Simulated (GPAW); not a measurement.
The system is Sc2C.

```
Sc C
1.0
     3.33284    0.00000    0.00000
    -1.66642    2.88632    0.00000
     0.00000    0.00000    5.64987
Sc C
2 1
Cartesian
  0.0000 1.9242 1.5957
  1.6664 0.9621 4.0541
  0.0000 0.0000 2.8249
```

The cell comes from a database or a generator and needn't be the stable form of this composition.

Program: GPAW 26.7.0. Alike in all runs: cell as given; k mesh 9 × 9 × 5; cutoff (eV) 800.

**Question.** Order these runs on this cell by their pressure, lowest first.
A. level PBEsol; potentials or basis PAW data sets generated in the run's folder for this functional, pw; spin off; smearing improved-tetrahedron-method; k mesh for the DOS 13 × 13 × 7; dos width 0.1 eV
B. level BLYP; potentials or basis PAW data sets generated in the run's folder for this functional, pw; spin collinear, ferromagnetic start; smearing gaussian 0.05 eV; eigensolver davidson
C. level LDA; potentials or basis the program's PAW data sets (release 1.2.1) made for this functional, pw; spin off; smearing gaussian 0.05 eV

**Answer.** C (-6.8 GPa), A (-3.3 GPa), B (1.3 GPa).


Not every run made on this cell is shown here.

Time and hardware: 3 timed runs behind this (inputs of 3 atoms) took 83 s to 4.2 min of wall time each, on one thread of Arm Neoverse V1. Among them: LDA single point, 83 s; BLYP single point, 4.2 min. Each time covers all that its run computed. The hosts were shared, so the times are rough.
